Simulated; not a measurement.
**GaP: relaxing cell and atoms and elastic constants**

The task, for GaP: 4 runs in a chain (relaxing cell and atoms and elastic constants).

Method: DFT LDA, scalar-relativistic, plane waves, PAW, and further levels as typed in the inputs.

**Measured values to compare with.**

From “Phosphorous dimerization in GaP at high pressure”, 2017, arxiv:1709.06667, for a bulk crystal of GaP: bulk modulus 87.5 ± 0.6 GPa.

“Selective Growth of GaP Crystals on CMOS-Compatible Si Nanotip Wafers by Gas Source Molecular Beam Epitaxy”, 2024, pmc:10995952 quotes, for a bulk crystal of GaP: lattice constant a 5.4505 Å.

The results are compared with them further down.

## (1) The starting structure

The structure is cubic, space group F-43m (No. 216). The conventional cell has a = 5.451 Å, b = 5.451 Å, c = 5.451 Å, α = 90.00°, β = 90.00°, γ = 90.00°. Ga (site symmetry -43m) is surrounded by 4 P at 2.36 Å. P (site symmetry -43m) is surrounded by 4 Ga at 2.36 Å.

Structure file:

```
Ga P
1.0
     0.00000    2.72525    2.72525
     2.72525    0.00000    2.72525
     2.72525    2.72525    0.00000
Ga P
1 1
Direct
  0.00000 0.00000 0.00000
  0.25000 0.25000 0.25000
```

## (2) Relaxing cell and atoms: GaP, no spin

File input.yaml:

```yaml
crystal:
  lattice:
    - [0.0, 2.72525, 2.72525]
    - [2.72525, 0.0, 2.72525]
    - [2.72525, 2.72525, 0.0]
  atoms:
    - { symbol: Ga, position: [0.0, 0.0, 0.0] }
    - { symbol: P, position: [0.25, 0.25, 0.25] }
scf:
  occupations: { method: fixed }
output:
  forces: true
  stress: true
  eigenvalues: true
hamiltonian:
  xc: lda
kpoints:
  mp_grid: { grid: [10, 10, 10] }
relax:
  f_tol: 0.002
  cell: { stress_tol: 0.02 }
```

Started as:

```bash
$ dft run input.yaml --threads 2 --pin off --max-ram 6144MiB --backend cpu --events-out ev --progress --plain --runs-dir out
```

Output:

```text
Engine: dft, x86_64-unknown-linux-gnu
Pseudopotentials: kind: paw
Pseudopotential: Ga, paw, valence charge 13, recommended cutoff 420 eV (normal), Ga.paw
Pseudopotential: P, paw, valence charge 5, recommended cutoff 420 eV (normal), P.paw
Functional definition: SPW92
  exchange = slater_x
  correlation = pw_c
Crystal: 2 atoms, lattice volume = 40.481 Å³
Basis set: ecut = 420 eV, 749 PW (Γ)
Bands: 13, of which v1, the nominal top of the filled ones, is band 9 counted from 1 (8 counted from 0)
Symmetry: 24 space group operations
Space group: F-43m (ITA 216), of the structure as read, at distance tolerance 3.4e-5 Å
k-points: 47 of 1000 (time reversal used)
Non-local potential: Ga, projectors of the file, l = 0: 2, l = 1: 2, l = 2: 3, l = 3: 1
Non-local potential: P, projectors of the file, l = 0: 2, l = 1: 2, l = 2: 2
PAW form: soft (Blöchl's): semilocal exchange-correlation on the pseudo side does not see the compensation charge
PAW frozen core: Ga, regenerated for the run's functional, and the local potential with it (the file was generated under x = pbe(κ = 0.804, μ = 0.2195149727645171), c = pbe(β = 0.06672455060314922))
PAW frozen core: P, regenerated for the run's functional, and the local potential with it (the file was generated under x = pbe(κ = 0.804, μ = 0.2195149727645171), c = pbe(β = 0.06672455060314922))
PAW one-centre angular grid: Ga, 590 points (default); XC on 64 Gauss nodes
PAW one-centre angular grid: P, 110 points (default); XC on 64 Gauss nodes
Initial density: superposition of atomic densities (neutral atoms: chi_scale 0, normalization atom), corrected by the library's trained network
Initial wavefunctions: pseudopotential atomic-orbital guess
Functional: x = slater, c = lda
SCF iter   1: F=—  HF=-4433.762795 eV  |F-HF|=—  |Δ(HF+E_count)|=         —  Δρ=6.42e-3  dr2=1.74e-2  ethr=1.77e-3  ⟨swp⟩=5.0  Hψ=3221  notcnv=0  defer=85
preconditioner: auto → none  [insulator: Δε(μ)=1.395 eV  Ē_g=15.498 eV  n_scr=14 (ndim 8)  ℏωp=24.8 eV  f_vac=0.011  ε∞_Penn≈3.6]
SCF iter   2: F=—  HF=-4433.756935 eV  |F-HF|=—  |Δ(HF+E_count)|=   5.86e-3  Δρ=3.09e-3  dr2=1.73e-3  ethr=9.65e-5  ⟨swp⟩=2.8  Hψ=1227  notcnv=0  defer=89
SCF iter   3: F=—  HF=-4433.756490 eV  |F-HF|=—  |Δ(HF+E_count)|=   4.45e-4  Δρ=9.87e-4  dr2=3.11e-4  ethr=9.63e-6  ⟨swp⟩=2.8  Hψ=1190  notcnv=0  defer=89
SCF iter   4: F=—  HF=-4433.756377 eV  |F-HF|=—  |Δ(HF+E_count)|=   1.13e-4  Δρ=3.75e-4  dr2=2.60e-5  ethr=1.73e-6  ⟨swp⟩=2.0  Hψ=1140  notcnv=0  defer=83
SCF iter   5: F=—  HF=-4433.756375 eV  |F-HF|=—  |Δ(HF+E_count)|=   2.08e-6  Δρ=2.01e-5  dr2=1.10e-7  ethr=1.45e-7  ⟨swp⟩=3.0  Hψ=1053  notcnv=0  defer=72
SCF iter   6: F=-4433.756375 eV  HF=-4433.756375 eV  |F-HF|=7.77e-9  |Δ(HF+E_count)|=   1.38e-8  Δρ=4.25e-6  dr2=1.06e-8  ethr=5.56e-10  ⟨swp⟩=9.5  Hψ=3585  notcnv=0
SCF 1 converged in 6 iterations: F = -4433.756375 eV  dr2 = 1.06e-8
relax step   1: F+E_penalty+E_count = -4433.75637523 eV  Δ(F+E_penalty+E_count) = +0.000e0 eV  max|allowed force component| = 2.498e-16 eV/Å  Δτ_max = 0.0000 Å  P = -2.745 GPa  Ω = 40.481 Å³  (6 SCF iters, dr2 threshold 1.00e-7 eV, accepted)
Crystal: 2 atoms, lattice volume = 39.561 Å³
Initial density: handed on by an earlier stage of this run
Initial wavefunctions: those handed on with the density
iter 1 solved again at ethr=5.18e-6 eV; its pass at ethr=3.10e-3 eV (dr2=9.33e-4 eV) is discarded
SCF iter   1: F=—  HF=-4433.767445 eV  |F-HF|=—  |Δ(HF+E_count)|=         —  Δρ=1.31e-3  dr2=9.67e-4  ethr=5.18e-6  ⟨swp⟩=3.0  Hψ=3973  notcnv=0  defer=84
preconditioner: auto → none  [insulator: Δε(μ)=1.434 eV  Ē_g=15.580 eV  n_scr=14 (ndim 8)  ℏωp=25.0 eV  f_vac=0.002  ε∞_Penn≈3.6]
SCF iter   2: F=—  HF=-4433.767120 eV  |F-HF|=—  |Δ(HF+E_count)|=   3.25e-4  Δρ=4.75e-4  dr2=9.00e-5  ethr=5.18e-6  ⟨swp⟩=2.0  Hψ=887  notcnv=0  defer=88
SCF iter   3: F=—  HF=-4433.767097 eV  |F-HF|=—  |Δ(HF+E_count)|=   2.31e-5  Δρ=1.86e-4  dr2=1.25e-5  ethr=5.00e-7  ⟨swp⟩=2.9  Hψ=1040  notcnv=0  defer=61
SCF iter   4: F=—  HF=-4433.767093 eV  |F-HF|=—  |Δ(HF+E_count)|=   4.03e-6  Δρ=5.15e-5  dr2=5.75e-7  ethr=6.96e-8  ⟨swp⟩=2.0  Hψ=1034  notcnv=0  defer=58
SCF iter   5: F=-4433.767093 eV  HF=-4433.767093 eV  |F-HF|=2.08e-9  |Δ(HF+E_count)|=   3.96e-7  Δρ=1.52e-5  dr2=4.99e-8  ethr=1.11e-9  ⟨swp⟩=8.9  Hψ=3845  notcnv=0
SCF 2 converged in 5 iterations: F = -4433.767093 eV  dr2 = 4.99e-8
relax step   2: F+E_penalty+E_count = -4433.76709281 eV  Δ(F+E_penalty+E_count) = -1.072e-2 eV  max|allowed force component| = 6.939e-17 eV/Å  Δτ_max = 0.0000 Å  P = -0.861 GPa  Ω = 39.561 Å³  energy of the carried Pulay correction = +2.549e-4 eV  (5 SCF iters, dr2 threshold 2.00e-7 eV, accepted)
Crystal: 2 atoms, lattice volume = 39.155 Å³
iter 1 solved again at ethr=1.03e-6 eV; its pass at ethr=3.10e-3 eV (dr2=1.85e-4 eV) is discarded
SCF iter   1: F=—  HF=-4433.768320 eV  |F-HF|=—  |Δ(HF+E_count)|=         —  Δρ=6.07e-4  dr2=2.02e-4  ethr=1.03e-6  ⟨swp⟩=2.8  Hψ=3711  notcnv=0  defer=86
preconditioner: auto → none  [insulator: Δε(μ)=1.407 eV  Ē_g=15.628 eV  n_scr=14 (ndim 8)  ℏωp=25.2 eV  f_vac=0.002  ε∞_Penn≈3.6]
SCF iter   2: F=—  HF=-4433.768252 eV  |F-HF|=—  |Δ(HF+E_count)|=   6.75e-5  Δρ=2.20e-4  dr2=1.89e-5  ethr=1.03e-6  ⟨swp⟩=2.0  Hψ=790  notcnv=0  defer=86
SCF iter   3: F=—  HF=-4433.768247 eV  |F-HF|=—  |Δ(HF+E_count)|=   5.16e-6  Δρ=8.54e-5  dr2=2.57e-6  ethr=1.05e-7  ⟨swp⟩=2.9  Hψ=1046  notcnv=0  defer=86
SCF iter   4: F=-4433.768246 eV  HF=-4433.768246 eV  |F-HF|=2.15e-7  |Δ(HF+E_count)|=   8.12e-7  Δρ=2.40e-5  dr2=1.18e-7  ethr=1.11e-9  ⟨swp⟩=8.4  Hψ=4409  notcnv=0
SCF 3 converged in 4 iterations: F = -4433.768246 eV  dr2 = 1.18e-7
relax step   3: F+E_penalty+E_count = -4433.76824590 eV  Δ(F+E_penalty+E_count) = -1.153e-3 eV  max|allowed force component| = 4.510e-17 eV/Å  Δτ_max = 0.0000 Å  P = +0.052 GPa  Ω = 39.155 Å³  energy of the carried Pulay correction = +3.695e-4 eV  (4 SCF iters, dr2 threshold 2.00e-7 eV, accepted)
Crystal: 2 atoms, lattice volume = 39.177 Å³
iter 1 solved again at ethr=3.61e-9 eV; its pass at ethr=3.10e-3 eV (dr2=6.51e-7 eV) is discarded
SCF iter   1: F=—  HF=-4433.768244 eV  |F-HF|=—  |Δ(HF+E_count)|=         —  Δρ=4.21e-5  dr2=7.12e-7  ethr=3.61e-9  ⟨swp⟩=2.2  Hψ=3489  notcnv=0
preconditioner: auto → none  [insulator: Δε(μ)=1.399 eV  Ē_g=15.628 eV  n_scr=14 (ndim 8)  ℏωp=25.2 eV  f_vac=0.002  ε∞_Penn≈3.6]
SCF iter   2: F=—  HF=-4433.768243 eV  |F-HF|=—  |Δ(HF+E_count)|=   2.87e-7  Δρ=1.07e-5  dr2=6.55e-8  ethr=3.61e-9  ⟨swp⟩=2.0  Hψ=1034  notcnv=0
SCF iter   3: F=—  HF=-4433.768243 eV  |F-HF|=—  |Δ(HF+E_count)|=   3.34e-8  Δρ=6.45e-6  dr2=9.48e-9  ethr=3.74e-11  ⟨swp⟩=7.0  Hψ=3574  notcnv=0
SCF iter   4: F=-4433.768243 eV  HF=-4433.768243 eV  |F-HF|=4.33e-10  |Δ(HF+E_count)|=   3.37e-9  Δρ=1.40e-6  dr2=6.97e-10  ethr=3.74e-11  ⟨swp⟩=4.0  Hψ=2037  notcnv=0
SCF 4 converged in 4 iterations: F = -4433.768243 eV  dr2 = 6.97e-10
relax step   4: F+E_penalty+E_count = -4433.76824338 eV  Δ(F+E_penalty+E_count) = +2.522e-6 eV  max|allowed force component| = 7.864e-17 eV/Å  Δτ_max = 0.0000 Å  P = +0.001 GPa  Ω = 39.177 Å³  energy of the carried Pulay correction = +3.632e-4 eV  (4 SCF iters, dr2 threshold 6.73e-9 eV, accepted)
Initial wavefunctions: pseudopotential atomic-orbital guess (no wavefunctions were taken with the density)
iter 1 solved again at ethr=1.30e-6 eV; its pass at ethr=3.10e-3 eV (dr2=2.35e-4 eV) is discarded
SCF iter   1: F=—  HF=-4433.767912 eV  |F-HF|=—  |Δ(HF+E_count)|=         —  Δρ=3.68e-5  dr2=1.00e-7  ethr=1.30e-6  ⟨swp⟩=2.8  Hψ=4811  notcnv=0  defer=91
eigensolver tolerance schedule: the retry pair's looser diagonalisation over-reported the residual by 2346.00 of it (diagonalisation noise at 82.21 of the residual, at the tolerance the schedule requests for it); recorded, not acted on — ethr = c·dr2/N_el stays at c = 1.0e-1
preconditioner: auto → none  [insulator: Δε(μ)=1.399 eV  Ē_g=15.627 eV  n_scr=14 (ndim 8)  ℏωp=25.2 eV  f_vac=0.003  ε∞_Penn≈3.6]
SCF iter   2: F=—  HF=-4433.767911 eV  |F-HF|=—  |Δ(HF+E_count)|=   4.40e-7  Δρ=2.41e-5  dr2=6.95e-8  ethr=5.56e-10  ⟨swp⟩=2.5  Hψ=1073  notcnv=0  defer=82
SCF iter   3: F=—  HF=-4433.767911 eV  |F-HF|=—  |Δ(HF+E_count)|=   2.83e-8  Δρ=5.55e-6  dr2=7.91e-9  ethr=3.86e-10  ⟨swp⟩=2.0  Hψ=980  notcnv=0  defer=84
SCF iter   4: F=—  HF=-4433.767911 eV  |F-HF|=—  |Δ(HF+E_count)|=   9.41e-9  Δρ=9.37e-7  dr2=1.75e-10  ethr=4.40e-11  ⟨swp⟩=2.0  Hψ=1041  notcnv=0  defer=84
SCF iter   5: F=—  HF=-4433.767911 eV  |F-HF|=—  |Δ(HF+E_count)|=  5.46e-12  Δρ=3.27e-7  dr2=9.96e-12  ethr=1.00e-12  ⟨swp⟩=3.1  Hψ=1183  notcnv=0  defer=83
SCF iter   6: F=-4433.767911 eV  HF=-4433.767911 eV  |F-HF|=9.09e-13  |Δ(HF+E_count)|=  8.19e-12  Δρ=4.52e-8  dr2=1.62e-13  ethr=1.00e-12  ⟨swp⟩=10.1  Hψ=3791  notcnv=0
SCF 5 converged in 6 iterations: F = -4433.767911 eV  dr2 = 1.62e-13
relax step   5: F+E_penalty+E_count = -4433.76791123 eV  Δ(F+E_penalty+E_count) = +3.321e-4 eV  max|allowed force component| = 8.789e-17 eV/Å  Δτ_max = 0.0000 Å  P = -0.005 GPa  Ω = 39.177 Å³  stress off target by 5.27e-3 GPa  SCF on the basis re-selected at this cell (its energy is not comparable with the rows above)  (6 SCF iters)
basis re-selected at this cell: Δ(F+E_penalty+E_count) = +3.321e-4 eV, ΔP = -0.006 GPa vs the last step (what re-selecting the basis moved, of the pressure what is left beyond the Pulay correction that the steps carried, after the strain that the cell walked since its last selection, with what the two solves' SCF thresholds leave and, on support functions, any second-order correction that the steps lacked; it is no measure of the basis error at this ecutwfc). This SCF's stress stands 5.27e-3 GPa from its target on what of the cell is left free (relax.cell.stress_tol is 2.00e-2 GPa) and its largest allowed force component is 8.79e-17 eV/Å (relax.f_tol is 2.00e-3 eV/Å): within both
SCF converged after 6 iterations
Free energy (F): -4433.767911 eV
Harris-Foulkes:  -4433.767911 eV  (|F-HF|=9.09e-13)
Internal energy: -4433.767911 eV  (E = F + TS)
E sigma→0 (E₀):  -4433.767911 eV
Fermi energy:    7.260036 eV
--- Per-component energies (eV) ---
  E_band       = -58.373057
  E_kinetic    = 187.681332
  E_local      = -2183.876579  (includes V_loc(G=0)·N_el)
  E_nonlocal   = 462.035599
  E_hartree    = 1009.018731
  E_xc         = -130.660823
  E_vxc        = -120.347628  (∫ρ·V_xc dr)
  E_paw        = -2452.761831  (= ΣΔE_a)
  E_vpaw       = -421.903107  (= ΣTr[D̂ρ^β])
  E_aug_tail   = -0.000127  (compensation charges beyond the density's cutoff)
  E_ewald      = -1327.050045
  E_core_change = 1.845831  (= ΣΔE_core)
  E_smearing   = -0.000000  (= −TS)
  E_closure    = 0.000000  (closes the sum)
  Σ components = -4433.767911   (vs F -4433.767911, Δ=0.00e0)
--- Forces (eV/Å), atoms counted from 1 ---
  atom   1  Ga     0.00000000    -0.00000000    -0.00000000
  atom   2  P     -0.00000000    -0.00000000    -0.00000000
  max |Σ_I F_I| component: 8.33e-17 eV/Å
--- Stress (GPa, compression-positive) ---
       -0.005271       0.000000       0.000000
        0.000000      -0.005271       0.000000
        0.000000       0.000000      -0.005271
  P = ⅓ Tr σ = -0.0053 GPa (-0.053 kbar)
--- Band table (eV; the first three rows and the last of 47) ---
  k-point 0: bands = ["-7.4820", "-7.4820", "-7.4820", "-7.3734", "-7.3734", "-5.5098", "7.2600", "7.2600", "7.2600", "9.1413", "11.0380", "11.0380", "11.0380"]
  k-point 1: bands = ["-7.4919", "-7.4786", "-7.4786", "-7.3735", "-7.3735", "-5.3741", "6.0369", "7.0941", "7.0941", "9.6848", "11.2874", "11.2874", "11.3971"]
  k-point 2: bands = ["-7.5158", "-7.4703", "-7.4703", "-7.3730", "-7.3730", "-4.9801", "4.1655", "6.7385", "6.7385", "9.5439", "11.7631", "11.7631", "12.7910"]
  k-point 46: bands = ["-7.5886", "-7.4369", "-7.4165", "-7.3931", "-7.3618", "-2.2593", "0.4493", "3.5625", "3.6897", "11.2281", "11.4688", "14.0190", "14.0382"]
--- Relaxed structure (4 steps of the walk, 4 accepted, 1 SCFs on fresh bases) ---
  F+E_penalty+E_count = -4433.76791123 eV   max|allowed force component| = 8.789e-17 eV/Å   (the final SCF, on the basis selected at the relaxed cell)
  cell:  # Å, volume = 39.1768 Å³
    - [5.079422036861319e-34, 2.695667466950525, 2.695667466950525]
    - [2.695667466950525, 6.014129898787127e-33, 2.695667466950525]
    - [2.695667466950525, 2.695667466950525, 3.308805811160596e-33]
  atoms:
    - { symbol: Ga, position: [-5.314961241505306e-34, 8.819007710974178e-34, 4.9616120176933195e-34] }
    - { symbol: P, position: [0.25, 0.25, 0.25] }
```

Wall time 34 s (2 threads of Intel Xeon at 2.30GHz, shared host); peak memory 0.38 GiB.

Relaxation path:

```
step  energy from step 1 (eV/cell)  largest force component (eV/Å)  pressure (GPa)  volume (Å³)
   1                        0.0000                          0.0000           -2.74        40.48
   2                       -0.0107                          0.0000           -0.86        39.56
   3                       -0.0119                          0.0000            0.05        39.15
   4                       -0.0119                          0.0000            0.00        39.18
   5                       -0.0115                          0.0000           -0.01        39.18
```

Step 1 is the start. Step 5 repeats the geometry before it on a plane-wave basis chosen anew for that cell, so its energy need not be comparable with the rows above.

Lengths and angles in the start's conventional setting:

|  | before | after | change |
| --- | --- | --- | --- |
| a (Å) | 5.450 | 5.391 | -1.1 % |
| b (Å) | 5.450 | 5.391 | -1.1 % |
| c (Å) | 5.450 | 5.391 | -1.1 % |
| volume (Å³/atom) | 20.24 | 19.59 | -3.2 % |
| shortest distance (Å) | 2.360 | 2.335 | -1.1 % |
| space group (0.01 Å) | F-43m | F-43m | same |

The run keeps the 24 symmetry operations of the start, so it could not have lowered the symmetry.

## (3) Elastic constants

It takes the final geometry of step 2.

File input.yaml:

```yaml
crystal:
  lattice:
    - [0.0, 2.695667467, 2.695667467]
    - [2.695667467, 0.0, 2.695667467]
    - [2.695667467, 2.695667467, 0.0]
  atoms:
    - { symbol: Ga, position: [0.0, 0.0, 0.0] }
    - { symbol: P, position: [0.25, 0.25, 0.25] }
scf:
  occupations: { method: fixed }
output:
  stress: true
hamiltonian:
  xc: lda
kpoints:
  mp_grid: { grid: [10, 10, 10] }
elastic:
  mode: relaxed_ion
  stencil: two_point
```

Started as:

```bash
$ dft run input.yaml --threads 2 --pin off --max-ram 6144MiB --backend cpu --events-out ev --progress --plain --runs-dir out
```

Output, shortened:

```text
[...]
Pseudopotentials: kind: paw
Pseudopotential: Ga, paw, valence charge 13, recommended cutoff 420 eV (normal), Ga.paw
Pseudopotential: P, paw, valence charge 5, recommended cutoff 420 eV (normal), P.paw
Functional definition: SPW92
[...]
Crystal: 2 atoms, lattice volume = 39.177 Å³
Basis set: ecut = 420 eV, 749 PW (Γ)
Bands: 13, of which v1, the nominal top of the filled ones, is band 9 counted from 1 (8 counted from 0)
Symmetry: 24 space group operations
Space group: F-43m (ITA 216), of the structure as read, at distance tolerance 3.4e-5 Å
k-points: 47 of 1000 (time reversal used)
[...]
SCF iter   1: F=—  HF=-4433.773985 eV  |F-HF|=—  |Δ(HF+E_count)|=         —  Δρ=6.47e-3  dr2=1.61e-2  ethr=1.77e-3  ⟨swp⟩=5.1  Hψ=3213  notcnv=0  defer=87
[...]
  moduli (Voigt/Reuss/Hill, GPa): K = 90.03/90.03/90.03   G = 58.27/53.61/55.94   E = 139.02   ν = 0.243
  mechanically stable: yes (min eigenvalue of sym C = 70.98 GPa)
  strain η (Voigt 11):  stress-route row diagonal C_11 = 142.32 GPa, energy-path curvature d²(F+E_count+ΔE)/dδ²/Ω₀ = 142.22 GPa
         δ    σ_11 (GPa)             F (eV)   n_scf  n_hpsi   n_pw
    -2.000e-3      -0.2802       -4433.7678408       8   25093    785   relax 0 steps, max|allowed force component| 8.33e-17 eV/Å
     2.000e-3       0.2891       -4433.7678344       5   18243    785   relax 0 steps, max|allowed force component| 8.33e-17 eV/Å
  strain η (Voigt 23):  stress-route row diagonal C_44 = 70.98 GPa, energy-path curvature d²(F+E_count+ΔE)/dδ²/Ω₀ = 71.07 GPa
         δ    σ_23 (GPa)             F (eV)   n_scf  n_hpsi   n_pw
    -2.000e-3      -0.1420       -4433.7678720       2   22358    785   relax 3 steps, max|allowed force component| 8.73e-9 eV/Å
     2.000e-3       0.1420       -4433.7678720       2   22337    785   relax 2 steps, max|allowed force component| 1.15e-8 eV/Å
```

Wall time 58 s (2 threads of Intel Xeon at 2.30GHz, shared host); peak memory 0.48 GiB.

What follows for a polycrystal (Hill averages; density 4.268 g/cm³):

| quantity | value |
| --- | --- |
| bulk modulus B | 90.0 GPa |
| shear modulus G | 55.9 GPa |
| B/G | 1.61 |
| universal anisotropy index | 0.43 |
| sound speeds v_l, v_t | 6210, 3620 m/s |
| Debye temperature Θ | 444 K |

Young's modulus by Cartesian direction:

| direction | E (GPa) |
| --- | --- |
| (1, 0, 0) | 103 |
| (0, 1, 0) | 103 |
| (0, 0, 1) | 103 |
| (1, 1, 0) | 145 |
| (1, 0, 1) | 145 |
| (0, 1, 1) | 145 |
| (1, 1, 1) | 169 |

[end of part 1 of 2]
